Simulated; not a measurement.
# H on Pt (111), part 4 of 4

Aim: for Pt, prepare the clean (111) slab, then compare the adsorption sites of H.

The steps go on from the part before.

## Step 6: Start: H, bridge (Pt-Pt)

input.yaml reads:

```yaml
crystal:
  lattice:
    - [2.823381085, 0.0, 0.0]
    - [-1.4116905425, 2.4451197442, 0.0]
    - [0.0, 0.0, 25.9158430076]
  atoms:
    - { symbol: Pt, position: [0.6666666667, 0.3333333333, 0.3279847002] }
    - { symbol: Pt, position: [0.3333333333, 0.6666666667, 0.4169372766] }
    - { symbol: Pt, position: [0.0, 0.0, 0.5047676287] }
    - { symbol: Pt, position: [0.6666666667, 0.3333333333, 0.5940922113] }
    - { symbol: H, position: [0.1666666667, -0.1666666667, 0.6288200031] }
basis:
  ecutwfc: 420
kpoints:
  mp_grid: { grid: [12, 12, 1] }
hamiltonian:
  xc: rpbe
scf:
  occupations: { method: gaussian, width: 0.1 }
output:
  forces: true
  eigenvalues: true
  write_density: true
  write_potential: true
  elf: true
  volumetric_format: npy
relax:
  adjacent_minimum: "off"
  f_tol: 0.03
  max_steps: 70
  constraints: [{ sites: [0, 1] }]
efield:
  axis: 3
  dipole_correction: true
```

On the command line:

```
$ dft run input.yaml --threads 1 --pin off --max-ram 2560MiB --backend cpu --events-out ev --progress --plain --runs-dir out
```

Output:

```text
[... 147 lines left out ...]
SCF 10 converged in 2 iterations: F = -50162.367404 eV  dr2 = 1.07e-8
relax step  10: F+E_penalty+E_count = -50162.36740362 eV  Δ(F+E_penalty+E_count) = -1.871e-8 eV  max|allowed force component| = 9.385e-3 eV/Å  Δτ_max = 0.0000 Å  (2 SCF iters, accepted)
SCF converged after 2 iterations
Free energy (F): -50162.367404 eV
Harris-Foulkes:  -50162.367404 eV  (|F-HF|=2.49e-9)
Internal energy: -50162.328746 eV  (E = F + TS)
E sigma→0 (E₀):  -50162.348075 eV
Entropy (-TS):   -0.038657 eV (-7.731 meV/atom)
Fermi energy:    4.460999 eV
Dipole field:    D = 0.017389 V/Å  (p = 0.017193 e·Å, saw-weighted, corrected)
Work function:   Φ+ = 5.0966 eV   Φ− = 5.5472 eV
Levels:          The Fermi level and band energies are counted from a zero that moves with the ramp; work functions are not
--- Per-component energies (eV) ---
  E_band       = -1845.522418
  E_kinetic    = 2558.086034
  E_local      = -131071.811457  (includes V_loc(G=0)·N_el)
  E_nonlocal   = 799.132990
  E_hartree    = 64118.652510
  E_xc         = -1053.868579
  E_vxc        = -1217.948953  (∫ρ·V_xc dr)
  E_paw        = -37870.786433  (= ΣΔE_a)
  E_vpaw       = -1150.721557  (= ΣTr[D̂ρ^β])
  E_aug_tail   = -0.000232  (compensation charges beyond the density's cutoff)
  E_efield     = 0.000149  (sawtooth field / dipole correction)
  E_vefield    = 0.449848  (∫n·V_field dr)
  E_ewald      = 52358.415556
  E_core_change = -0.149285  (= ΣΔE_core)
  E_smearing   = -0.038657  (= −TS)
  E_closure    = -0.000000  (closes the sum)
  Σ components = -50162.367404   (vs F -50162.367404, Δ=0.00e0)
--- Forces (eV/Å), atoms counted from 1 ---
  atom   1  Pt    -0.00436529     0.00252030    -0.10776065
  atom   2  Pt     0.01149436    -0.00663627     0.11368128
  atom   3  Pt    -0.00938524     0.00541857     0.00413841
  atom   4  Pt     0.00183733    -0.00106078    -0.00142421
  atom   5  H      0.00041816    -0.00024143    -0.00863659
  max |Σ_I F_I| component: 1.76e-6 eV/Å
--- Band table (eV; the first three rows and the last of 43) ---
  k-point 0: bands = ["-93.7593", "-93.6849", "-93.6590", "-93.3372", "-48.0726", "-47.8817", "-47.8809", "-47.8740", "-47.8614", "-47.8586", "-47.7990", "-47.7975", "-47.7013", "-47.5304", "-47.5299", "-47.3618", "-5.2998", "-4.2347", "-2.8235", "-2.1111", "0.7763", "0.9171", "1.0081", "1.0084", "1.2034", "1.2060", "1.2692", "1.2779", "1.2841", "1.6425", "1.6440", "2.4049", "3.0124", "3.0325", "3.2067", "3.2123", "3.7598", "3.7599", "4.3725", "4.3817", "4.8256", "9.0438", "9.6694", "10.1901"]
[... 3 lines left out ...]
--- Relaxed structure (10 steps of the walk, 10 accepted, 0 SCFs on fresh bases) ---
  F+E_penalty+E_count = -50162.36740362 eV   max|allowed force component| = 9.385e-3 eV/Å
  atoms:
    - { symbol: Pt, position: [0.6666666667, 0.3333333333, 0.3279847002] }
    - { symbol: Pt, position: [0.3333333333, 0.6666666667000001, 0.41693727659999996] }
    - { symbol: Pt, position: [0.002487603604001949, -0.0024876036040019506, 0.5061962841480756] }
    - { symbol: Pt, position: [0.6690206675152706, 0.33097933248472944, 0.5984854495636147] }
    - { symbol: H, position: [0.33530366512756826, -0.33530366512756843, 0.6329661229915394] }
```

It took 6.2 min on 1 thread of Arm Neoverse V1, shared host; peak memory 0.53 GiB.

The relaxation lowered the energy by 0.178 eV over 10 steps; the largest move was 0.83 Å.

Read from this run: work function 5.10 eV (top face), 5.55 eV (bottom face); dipole along +c 0.017 e·Å per cell.

Plane-averaged electrostatic potential energy of an electron across the slab, counted from the Fermi level:

z (Å), V (eV) and a bar:
```
     2.59       5.55 ##############################
     2.88       5.55 ##############################
     3.46       5.55 ##############################
     3.74       5.55 ##############################
     4.32       5.55 ##############################
     4.61       5.55 ##############################
     4.90       5.54 ##############################
     5.47       5.53 ##############################
     5.76       5.51 ##############################
     6.05       5.47 ##############################
     6.62       5.18 ##############################
     6.91       4.73 #############################
     7.49       1.24 #########################
     7.77      -5.38 ##################
     8.06     -15.16 ########
     8.64     -22.17 
     8.93     -15.67 #######
     9.50      -0.26 ########################
     9.79      -0.30 ########################
    10.08      -6.13 ##################
    10.65     -22.24 
    10.94     -22.41 
    11.52      -6.56 #################
    11.81      -0.49 ########################
    12.09      -0.28 ########################
    12.67     -15.24 ########
    12.96     -22.07 
    13.25     -22.49 
    13.82      -6.76 #################
    14.11      -0.29 ########################
    14.69      -3.28 #####################
    14.97     -12.48 ###########
    15.26     -20.79 ##
    15.84     -19.45 ###
    16.13     -11.72 ############
    16.70       0.47 #########################
    16.99       3.28 ############################
    17.28       4.34 #############################
    17.85       4.96 #############################
    18.14       5.04 #############################
    18.72       5.09 ##############################
    19.00       5.09 ##############################
    19.29       5.09 ##############################
    19.87       5.10 ##############################
    20.16       5.10 ##############################
    20.44       5.10 ##############################
    21.02       5.10 ##############################
    21.31       5.10 ##############################
    21.88       5.10 ##############################
    22.17       5.10 ##############################
```

The maps below are laid out on this run's own conventional cell (a, b, c = 4.890, 2.823, 25.916 Å).

Density in a lattice plane of the grid's cell (edges 4.89 and 25.92 Å, at 0.000 of the third edge), which holds Pt and H.

Ten even steps from '0' (0.00 e/Å³) to '9' (11.57 e/Å³):
```
000000
000000
000000
000000
000000
000000
000000
000191
000000
910001
001000
016000
000040
000020
000000
000000
000000
000000
000000
000000
```
Columns run along the first of these edges and rows up along the second, over one cell in 6 and 20 even steps from the bottom left corner. Atoms in the plane (fractional): Pt at (0.67, 0.33), Pt at (0.33, 0.42), Pt at (0.00, 0.51), Pt at (0.67, 0.60), H at (0.34, 0.63).

ELF in the same plane.

Values, 12 rows by 6 columns:
```
0.00 0.00 0.00 0.00 0.00 0.00
0.00 0.00 0.00 0.00 0.00 0.00
0.00 0.00 0.00 0.00 0.00 0.00
0.04 0.17 0.64 0.20 0.22 0.12
0.26 0.25 0.19 0.41 0.66 0.35
0.67 0.43 0.24 0.27 0.23 0.45
0.23 0.44 0.67 0.44 0.23 0.28
0.25 0.28 0.25 0.41 0.67 0.44
0.05 0.05 0.04 0.06 0.09 0.06
0.00 0.00 0.00 0.00 0.00 0.00
0.00 0.00 0.00 0.00 0.00 0.00
0.00 0.00 0.00 0.00 0.00 0.00
```
Columns run along the first of these edges and rows up along the second, over one cell in 6 and 12 even steps from the bottom left corner. Atoms in the plane (fractional): Pt at (0.67, 0.33), Pt at (0.33, 0.42), Pt at (0.00, 0.51), Pt at (0.67, 0.60), H at (0.34, 0.63).

Both are smooth fields of the valence electrons: close to the nuclei they are not physical.

The highest ELF values outside the cores: 0.99 at H.

## Step 7: Start: H, hollow (nearest Pt)

input.yaml: that of step 6 with these lines changed.

```diff
@@ -10,3 +10,3 @@
     - { symbol: Pt, position: [0.6666666667, 0.3333333333, 0.5940922113] }
-    - { symbol: H, position: [0.1666666667, -0.1666666667, 0.6288200031] }
+    - { symbol: H, position: [0.3333333333, 0.6666666667, 0.6087550568] }
 basis:
```

On the command line:

```
$ dft run input.yaml --threads 1 --pin off --max-ram 2560MiB --backend cpu --events-out ev --progress --plain --runs-dir out
```

Output:

```text
[... 89 lines left out ...]
SCF 5 converged in 8 iterations: F = -50162.367476 eV  dr2 = 5.59e-8
relax step   5: F+E_penalty+E_count = -50162.36747570 eV  Δ(F+E_penalty+E_count) = -1.186e-3 eV  max|allowed force component| = 2.964e-3 eV/Å  Δτ_max = 0.0326 Å  (8 SCF iters, accepted)
WARN: The input density's exchange-correlation potential varies sharply where the density is thin. Do not read a vacuum level from v_tot or v_xc, or from such a field of the output density. On a cell that repeats whose density bears no net charge and no dipole along the vacuum's axis use v_es (v_loc + v_h of the components); under efield.dipole_correction with no amplitude use v_es + v_field, which holds any external_charges[].barrier, or the levels of the report's work_function block, which leave it out; under a non-zero efield.amplitude the vacuum is tilted and has no level; on a cell that repeats and bears such a dipole with no correction it is tilted too, and efield.dipole_correction with no amplitude gives each side of its ramp a level where efield: is served; in a cell that repeats whose density bears a net charge (total_charge, or a fill off its count) it is curved and has none; of a slab under crystal.periodic whose density bears no net charge use v_es, which has a level on each side, short of where the two are joined; of another it falls or rises all the way out and has none; of a slab beside external_charges read slab_vacuum_level instead, which it has where they leave it neutral. The grid or the basis barely resolves most such structure, and the values can differ between equally converged runs; as a rule a tighter scf.convergence.dr2_threshold does not remove it. Where the density itself ripples (under the LDA too) a higher basis.ecutwfc lessens it. The files hold the spikes' plane waves up to the density's cutoff. Files: v_tot and the like, and their columns of v_z.tsv (output.write_potential); v_xc and the like, and their columns of v_comp_z.tsv (output.write_potential_components); where files of the output density stand in their place, no point of their own thin density is over the threshold below, and this is of outcome.potential() and, of a run that writes arrays (npy), the arrays of these names. Measured: with its Gaussian average of σ = 0.25 Å subtracted twice, the exchange-correlation potential is over 0.1 eV at 253 of the grid points where the equally averaged density (valence and model cores) is under 1e-3 e/Å³, and 0.138 eV at the most among them, at an averaged density of 1.8e-7 e/Å³. See output.write_potential in the manual, Limitations
SCF converged after 8 iterations
Free energy (F): -50162.367476 eV
Harris-Foulkes:  -50162.367476 eV  (|F-HF|=1.87e-8)
Internal energy: -50162.328766 eV  (E = F + TS)
E sigma→0 (E₀):  -50162.348121 eV
Entropy (-TS):   -0.038709 eV (-7.742 meV/atom)
Fermi energy:    4.456932 eV
Dipole field:    D = 0.017175 V/Å  (p = 0.016982 e·Å, saw-weighted, corrected)
Work function:   Φ+ = 5.0994 eV   Φ− = 5.5446 eV
Levels:          The Fermi level and band energies are counted from a zero that moves with the ramp; work functions are not
--- Per-component energies (eV) ---
  E_band       = -1845.949646
  E_kinetic    = 2558.150920
  E_local      = -131139.986027  (includes V_loc(G=0)·N_el)
  E_nonlocal   = 799.134900
  E_hartree    = 64152.660854
  E_xc         = -1053.893757
  E_vxc        = -1217.983767  (∫ρ·V_xc dr)
  E_paw        = -37870.791940  (= ΣΔE_a)
  E_vpaw       = -1150.729499  (= ΣTr[D̂ρ^β])
  E_aug_tail   = -0.000232  (compensation charges beyond the density's cutoff)
  E_efield     = 0.000146  (sawtooth field / dipole correction)
  E_vefield    = 0.119933  (∫n·V_field dr)
  E_ewald      = 52392.545654
  E_core_change = -0.149285  (= ΣΔE_core)
  E_smearing   = -0.038709  (= −TS)
  E_closure    = 0.000000  (closes the sum)
  Σ components = -50162.367476   (vs F -50162.367476, Δ=0.00e0)
--- Forces (eV/Å), atoms counted from 1 ---
  atom   1  Pt     0.00000000    -0.00000000    -0.10785260
  atom   2  Pt     0.00000000    -0.00000000     0.10581768
  atom   3  Pt    -0.00000000     0.00000000     0.00296373
  atom   4  Pt    -0.00000000    -0.00000000    -0.00126311
  atom   5  H     -0.00000000     0.00000000     0.00039543
  max |Σ_I F_I| component: 6.11e-5 eV/Å
--- Band table (eV; the first three rows and the last of 19) ---
  k-point 0: bands = ["-93.7646", "-93.6913", "-93.6640", "-93.3416", "-48.0790", "-47.8863", "-47.8863", "-47.8807", "-47.8652", "-47.8652", "-47.8042", "-47.8042", "-47.7069", "-47.5346", "-47.5346", "-47.3663", "-5.3110", "-4.2419", "-2.8300", "-2.1168", "0.7717", "0.9133", "1.0007", "1.0007", "1.1983", "1.1983", "1.2669", "1.2728", "1.2728", "1.6387", "1.6387", "2.4021", "3.0161", "3.0161", "3.2033", "3.2033", "3.7550", "3.7550", "4.3731", "4.3731", "4.8219", "9.0412", "9.6690", "10.1958"]
[... 3 lines left out ...]
--- Relaxed structure (5 steps of the walk, 5 accepted, 0 SCFs on fresh bases) ---
  F+E_penalty+E_count = -50162.36747570 eV   max|allowed force component| = 2.964e-3 eV/Å
  atoms:
    - { symbol: Pt, position: [0.6666666666666667, 0.33333333333333337, 0.32798470020000003] }
    - { symbol: Pt, position: [0.33333333333333337, 0.6666666666666667, 0.4169372766] }
    - { symbol: Pt, position: [1.2012461873113836e-18, 5.381804855149184e-19, 0.5061396907844219] }
    - { symbol: Pt, position: [0.6666666666666667, 0.33333333333333337, 0.5983520518278518] }
    - { symbol: H, position: [0.33333333333333337, 0.6666666666666667, 0.6327651943299987] }
```

Wall time 85 s (1 thread of Arm Neoverse V1, shared host); peak memory 0.42 GiB.

Over 5 steps the energy fell by 0.500 eV, and no atom moved more than 0.62 Å.

From the log: work function 5.10 eV (top face), 5.54 eV (bottom face); dipole along +c 0.017 e·Å per cell.

Plane-averaged electrostatic potential energy of an electron across the slab, counted from the Fermi level:

z (Å), V (eV) and a bar:
```
     2.59       5.55 ##############################
     2.88       5.55 ##############################
     3.46       5.54 ##############################
     3.74       5.54 ##############################
     4.32       5.54 ##############################
     4.61       5.54 ##############################
     4.90       5.54 ##############################
     5.47       5.53 ##############################
     5.76       5.51 ##############################
     6.05       5.47 ##############################
     6.62       5.18 ##############################
     6.91       4.73 #############################
     7.49       1.24 #########################
     7.77      -5.39 ##################
     8.06     -15.16 ########
     8.64     -22.17 
     8.93     -15.68 #######
     9.50      -0.26 ########################
     9.79      -0.30 ########################
    10.08      -6.14 #################
    10.65     -22.24 
    10.94     -22.41 
    11.52      -6.56 #################
    11.81      -0.50 ########################
    12.09      -0.30 ########################
    12.67     -15.29 ########
    12.96     -22.09 
    13.25     -22.47 
    13.82      -6.72 #################
    14.11      -0.28 ########################
    14.69      -3.37 ####################
    14.97     -12.60 ###########
    15.26     -20.86 ##
    15.84     -19.37 ###
    16.13     -11.65 ############
    16.70       0.54 #########################
    16.99       3.31 ############################
    17.28       4.35 #############################
    17.85       4.96 #############################
    18.14       5.04 #############################
    18.72       5.09 ##############################
    19.00       5.09 ##############################
    19.29       5.10 ##############################
    19.87       5.10 ##############################
    20.16       5.10 ##############################
    20.44       5.10 ##############################
    21.02       5.10 ##############################
    21.31       5.10 ##############################
    21.88       5.10 ##############################
    22.17       5.10 ##############################
```

Density in a lattice plane of the grid's cell (edges 2.82 and 25.92 Å, at 0.667 of the third edge), which holds Pt and H.

Ten even steps from ' ' (0.00 e/Å³) to '@' (7.91 e/Å³):
```
            
            
            
            
            
            
            
..      ..::
            
..      ..::
  ..::..    
  ++@@++    
          ..
            
            
            
            
            
            
            
```
Columns run along the first of these edges and rows up along the second, over one cell in 6 and 20 even steps from the bottom left corner. Atoms in the plane (fractional): Pt at (0.33, 0.42), H at (0.33, 0.63).

ELF in the same plane.

Ten even steps from '0' (0.00) to '9' (0.96):
```
000000
000000
000000
000000
000000
000000
279722
323234
211122
322234
233322
366632
222223
222223
000000
000000
000000
000000
000000
000000
```
Columns run along the first of these edges and rows up along the second, over one cell in 6 and 20 even steps from the bottom left corner. Atoms in the plane (fractional): Pt at (0.33, 0.42), H at (0.33, 0.63).

Both are smooth fields of the valence electrons: close to the nuclei they are not physical.

Outside the cores ELF peaks at 0.99 at H.

## Step 8: Adsorption of H: the sites compared

E_ads = E(slab + H) − E(slab) − E(free H), negative where bound. Places are fractions of a and b; there is one adsorbate per 6.9 Å². Heights count from the highest slab atom, and bonded means within 1.25 times the sum of covalent radii.

```csv
start,ends at,E_ads (eV),height (Å),shortest contact (Å),"Δφ, top (eV)",Δ dipole (e·Å)
"top (Pt) at (0.67, 0.33)","(0.67, 0.33), 1 bonded",-2.65,1.55,H–Pt 1.55,-0.61,+0.023
"hollow (nearest Pt) at (0.00, 0.00)","(0.00, 0.00), 3 bonded",-2.61,0.90,H–Pt 1.86,-0.46,+0.017
"bridge (Pt-Pt) at (0.17, 0.83)","(0.34, 0.66), 3 bonded",-2.66,0.89,H–Pt 1.86,-0.47,+0.017
"hollow (nearest Pt) at (0.33, 0.67)","(0.33, 0.67), 3 bonded",-2.66,0.89,H–Pt 1.86,-0.47,+0.017
```

## Step 9: Results

What follows sums up all 4 parts.

| quantity | value |
| --- | --- |
| clean slab: work function | 5.57 eV |
| H: lowest end | E_ads -2.66 eV, from the hollow (nearest Pt) start, 3 bonded, 0.89 Å high |

**Reading.** H binds with 2.66 eV at best, a strong chemical bond when counted from the free atom, not from the element's molecule or solid; the ends span 0.06 eV. It lowers the work function by 0.47 eV, as a dipole layer with its positive end outwards does. The slab runs have no spin polarisation, while the free adsorbate has its spin; a moment that survived on the surface would lower E_ads. A start on a symmetric site keeps its symmetry, so an end may be a saddle point and not a minimum. Spin-orbit coupling is left out for Pt.
